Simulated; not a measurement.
# Cis-TiF2(malonaldehydate)2 (C6H6F2O4Ti): trial inputs and their diagnosis

Aim: try 1 input for cis-TiF2(malonaldehydate)2 (C6H6F2O4Ti) as typed, read how each ends, and find what has to change.

Method: the settings change from run to run; program: unnamed code, Gaussian basis.

5 further runs of the same task are left out: 3 that didn't finish, 2 set aside as unsound or not needed. Runs told in other sessions of the task aren't counted.

### 1 The relaxed structure

The geometry comes from an earlier relaxation with PBE-D4/def2-SVP; it is a stationary point, not always the lowest conformer.

19 atoms, charge 0, spin multiplicity 1.

Atoms are counted from 1 here; the program's logs count them from 0.

Bond lengths: Ti1–F2 1.757 Å, Ti1–F3 1.757 Å, Ti1–O4 2.123 Å, Ti1–O8 1.971 Å, Ti1–O12 1.971 Å, Ti1–O16 2.122 Å, O4–C5 1.264 Å, C5–C6 1.416 Å, C5–H9 1.118 Å, C6–C7 1.396 Å, C6–H10 1.098 Å, C7–O8 1.283 Å, C7–H11 1.113 Å, O12–C13 1.283 Å, C13–C14 1.396 Å, C13–H17 1.113 Å, C14–C15 1.416 Å, C14–H18 1.098 Å and more. Angles: F2–Ti1–F3 102.1°, F2–Ti1–O4 89.5°, F2–Ti1–O8 97.8°, F2–Ti1–O12 94.0°, F2–Ti1–O16 168.3°, F3–Ti1–O4 168.3°, F3–Ti1–O8 94.0°, F3–Ti1–O12 97.8°, F3–Ti1–O16 89.5°, O4–Ti1–O8 82.9°, O4–Ti1–O12 82.6°, O4–Ti1–O16 79.0°, O8–Ti1–O12 161.2°, O8–Ti1–O16 82.6°, O12–Ti1–O16 82.9°, Ti1–O4–C5 129.7°, O4–C5–C6 125.5°, O4–C5–H9 116.6° and more.

### 2 Input 1

The input, in.yaml:

```yaml
crystal:
  periodic: [false, false, false]
  atoms:
    - {symbol: Ti, position_ang: [1.078290, 0.018304, 1.084624]}
    - {symbol: F, position_ang: [0.897325, -0.145535, 2.824405]}
    - {symbol: F, position_ang: [2.816155, 0.208400, 0.911095]}
    - {symbol: O, position_ang: [-1.028737, -0.123502, 0.871506]}
    - {symbol: C, position_ang: [-1.870356, 0.765012, 0.555756]}
    - {symbol: C, position_ang: [-1.583995, 2.138389, 0.363876]}
    - {symbol: C, position_ang: [-0.307881, 2.645098, 0.617977]}
    - {symbol: O, position_ang: [0.715738, 1.951327, 0.959685]}
    - {symbol: H, position_ang: [-2.930834, 0.431685, 0.441297]}
    - {symbol: H, position_ang: [-2.393820, 2.827381, 0.090560]}
    - {symbol: H, position_ang: [-0.136171, 3.742688, 0.544703]}
    - {symbol: O, position_ang: [0.988041, -1.922434, 0.754174]}
    - {symbol: C, position_ang: [0.663997, -2.638997, -0.259417]}
    - {symbol: C, position_ang: [0.409207, -2.158256, -1.545421]}
    - {symbol: C, position_ang: [0.579809, -0.786865, -1.853898]}
    - {symbol: O, position_ang: [0.875700, 0.120853, -1.025663]}
    - {symbol: H, position_ang: [0.608573, -3.734670, -0.069696]}
    - {symbol: H, position_ang: [0.152389, -2.865343, -2.344991]}
    - {symbol: H, position_ang: [0.466570, -0.473516, -2.920570]}
basis:
  gaussian: {orbitals: STO-3G}
total_charge: 1
magnetization: {spin_polarized: true, initial_magnetization: 1}
hamiltonian: {xc: {name: HF}}
correlation: {method: mp2, frozen_orbitals: {Ti: 9}}
accuracy: high
scf: {lower_state_search: full}
output: {forces: true}
```

The run is started by

```console
> dft run in.yaml --threads 4 --pin off --events-out ev --progress --plain --max-ram 6963MiB
```

What it wrote:

```text
Functional definition: HF
  name "HF"
  cite "Fock, Z. Phys. 61, 126 (1930) doi:10.1007/BF01340294"
  parent pbe
  exchange = exact_x
  correlation = 0
Error: "frozen_orbitals" has no count for F
```

Wall time 0.05 s (4 threads of Arm Neoverse V1, shared host).

What is wrong: The program refused the input. Frozen orbitals are typed for one element alone, and the program wants a count for each. It also asks for charge 1 and multiplicity 2, another species or state than the molecule above. Cure: leave frozen_orbitals out, or give every element a count that its core really has, and set charge and spin to those of the species named.

### 3 How the tries ended

```tsv
input	level	ended	cause	time
1	MP2/STO-3G	refused	frozen orbitals are typed for one element alone, and the program wants a count for each	0.05 s
```

**Reading.** 1 refused. A refusal costs next to no computing time.
